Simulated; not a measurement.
# ZrS: the cost of one run

Computed with an electronic-structure code (DFT PBE, scalar-relativistic, plane waves, PAW, unless a step's input says otherwise).

The COD entry's cell or inner coordinates are ideal or old and differ from later refinements, so a difference from it is no clean test against experiment.

## 1. The starting structure

Symmetry: Fm-3m, No. 225, cubic system. Conventional cell: a = 5.250 Å, b = 5.250 Å, c = 5.250 Å, α = 90.00°, β = 90.00°, γ = 90.00°. Around Zr (site symmetry m-3m) lie 6 S at 2.63 Å. S (site symmetry m-3m) has 6 Zr at 2.62 to 2.63 Å in its first shell of neighbours.

Structure file:

```
CELL_PARAMETERS angstrom
0.00000 7.87500 7.87500
7.87500 0.00000 7.87500
7.87500 7.87500 0.00000
ATOMIC_POSITIONS crystal
Zr 0.00000 0.00000 0.00000
Zr 0.00000 0.00000 0.33333
Zr 0.00000 0.00000 0.66667
Zr 0.00000 0.33333 0.00000
Zr 0.00000 0.33333 0.33333
Zr 0.00000 0.33333 0.66667
Zr 0.00000 0.66667 0.00000
Zr 0.00000 0.66667 0.33333
Zr 0.00000 0.66667 0.66667
Zr 0.33333 0.00000 0.00000
Zr 0.33333 0.00000 0.33333
Zr 0.33333 0.00000 0.66667
Zr 0.33333 0.33333 0.00000
Zr 0.33333 0.33333 0.33333
Zr 0.33333 0.33333 0.66667
Zr 0.33333 0.66667 0.00000
Zr 0.33333 0.66667 0.33333
Zr 0.33333 0.66667 0.66667
Zr 0.66667 0.00000 0.00000
Zr 0.66667 0.00000 0.33333
Zr 0.66667 0.00000 0.66667
Zr 0.66667 0.33333 0.00000
Zr 0.66667 0.33333 0.33333
Zr 0.66667 0.33333 0.66667
Zr 0.66667 0.66667 0.00000
Zr 0.66667 0.66667 0.33333
Zr 0.66667 0.66667 0.66667
S 0.16667 0.16667 0.16667
S 0.16667 0.16667 0.50000
S 0.16667 0.16667 0.83333
S 0.16667 0.50000 0.16667
S 0.16667 0.50000 0.50000
S 0.16667 0.50000 0.83333
S 0.16667 0.83333 0.16667
S 0.16667 0.83333 0.50000
S 0.16667 0.83333 0.83333
S 0.50000 0.16667 0.16667
S 0.50000 0.16667 0.50000
S 0.50000 0.16667 0.83333
S 0.50000 0.50000 0.16667
S 0.50000 0.50000 0.50000
S 0.50000 0.50000 0.83333
S 0.50000 0.83333 0.16667
S 0.50000 0.83333 0.50000
S 0.50000 0.83333 0.83333
S 0.83333 0.16667 0.16667
S 0.83333 0.16667 0.50000
S 0.83333 0.16667 0.83333
S 0.83333 0.50000 0.16667
S 0.83333 0.50000 0.50000
S 0.83333 0.50000 0.83333
S 0.83333 0.83333 0.16667
S 0.83333 0.83333 0.50000
S 0.83333 0.83333 0.83333
```

The runs take a perfect supercell of 54 atoms; the defect goes to fractional position (0.167, 0.167, 0.167).

## 2. The perfect supercell

The input, input.yaml:

```yaml
crystal:
  lattice:
    - [0.0, 7.875, 7.875]
    - [7.875, 0.0, 7.875]
    - [7.875, 7.875, 0.0]
  atoms:
    - { symbol: Zr, position: [0.0, 0.0, 0.0] }
    - { symbol: Zr, position: [0.0, 0.0, 0.333333] }
    - { symbol: Zr, position: [0.0, 0.0, 0.666667] }
    - { symbol: Zr, position: [0.0, 0.333333, 0.0] }
    - { symbol: Zr, position: [0.0, 0.333333, 0.333333] }
    - { symbol: Zr, position: [0.0, 0.333333, 0.666667] }
    - { symbol: Zr, position: [0.0, 0.666667, 0.0] }
    - { symbol: Zr, position: [0.0, 0.666667, 0.333333] }
    - { symbol: Zr, position: [0.0, 0.666667, 0.666667] }
    - { symbol: Zr, position: [0.333333, 0.0, 0.0] }
    - { symbol: Zr, position: [0.333333, 0.0, 0.333333] }
    - { symbol: Zr, position: [0.333333, 0.0, 0.666667] }
    - { symbol: Zr, position: [0.333333, 0.333333, 0.0] }
    - { symbol: Zr, position: [0.333333, 0.333333, 0.333333] }
    - { symbol: Zr, position: [0.333333, 0.333333, 0.666667] }
    - { symbol: Zr, position: [0.333333, 0.666667, 0.0] }
    - { symbol: Zr, position: [0.333333, 0.666667, 0.333333] }
    - { symbol: Zr, position: [0.333333, 0.666667, 0.666667] }
    - { symbol: Zr, position: [0.666667, 0.0, 0.0] }
    - { symbol: Zr, position: [0.666667, 0.0, 0.333333] }
    - { symbol: Zr, position: [0.666667, 0.0, 0.666667] }
    - { symbol: Zr, position: [0.666667, 0.333333, 0.0] }
    - { symbol: Zr, position: [0.666667, 0.333333, 0.333333] }
    - { symbol: Zr, position: [0.666667, 0.333333, 0.666667] }
    - { symbol: Zr, position: [0.666667, 0.666667, 0.0] }
    - { symbol: Zr, position: [0.666667, 0.666667, 0.333333] }
    - { symbol: Zr, position: [0.666667, 0.666667, 0.666667] }
    - { symbol: S, position: [0.166667, 0.166667, 0.166667] }
    - { symbol: S, position: [0.166667, 0.166667, 0.5] }
    - { symbol: S, position: [0.166667, 0.166667, 0.833333] }
    - { symbol: S, position: [0.166667, 0.5, 0.166667] }
    - { symbol: S, position: [0.166667, 0.5, 0.5] }
    - { symbol: S, position: [0.166667, 0.5, 0.833333] }
    - { symbol: S, position: [0.166667, 0.833333, 0.166667] }
    - { symbol: S, position: [0.166667, 0.833333, 0.5] }
    - { symbol: S, position: [0.166667, 0.833333, 0.833333] }
    - { symbol: S, position: [0.5, 0.166667, 0.166667] }
    - { symbol: S, position: [0.5, 0.166667, 0.5] }
    - { symbol: S, position: [0.5, 0.166667, 0.833333] }
    - { symbol: S, position: [0.5, 0.5, 0.166667] }
    - { symbol: S, position: [0.5, 0.5, 0.5] }
    - { symbol: S, position: [0.5, 0.5, 0.833333] }
    - { symbol: S, position: [0.5, 0.833333, 0.166667] }
    - { symbol: S, position: [0.5, 0.833333, 0.5] }
    - { symbol: S, position: [0.5, 0.833333, 0.833333] }
    - { symbol: S, position: [0.833333, 0.166667, 0.166667] }
    - { symbol: S, position: [0.833333, 0.166667, 0.5] }
    - { symbol: S, position: [0.833333, 0.166667, 0.833333] }
    - { symbol: S, position: [0.833333, 0.5, 0.166667] }
    - { symbol: S, position: [0.833333, 0.5, 0.5] }
    - { symbol: S, position: [0.833333, 0.5, 0.833333] }
    - { symbol: S, position: [0.833333, 0.833333, 0.166667] }
    - { symbol: S, position: [0.833333, 0.833333, 0.5] }
    - { symbol: S, position: [0.833333, 0.833333, 0.833333] }
basis:
  ecutwfc: 420
  fft_grid_basis: typed
kpoints:
  mp_grid: { grid: [1, 1, 1] }
hamiltonian:
  xc: pbe
  pseudopotentials: { kind: paw }
scf:
  occupations: { method: gaussian, width: 0.05 }
output:
  forces: true
  stress: false
  eigenvalues: true
  bader: false
  write_density: true
  volumetric_format: npy
```

On the command line:

```console
> dft run input.yaml --threads 8 --pin off --max-ram 16384MiB --backend cpu --events-out ev --progress --plain --runs-dir out
```

**Question.** How long does this run take on 8 threads of Intel Xeon 6975P-C (Granite Rapids), shared host, and how much memory does it need?

About 2.2 s, with a peak of 1.3 GiB.
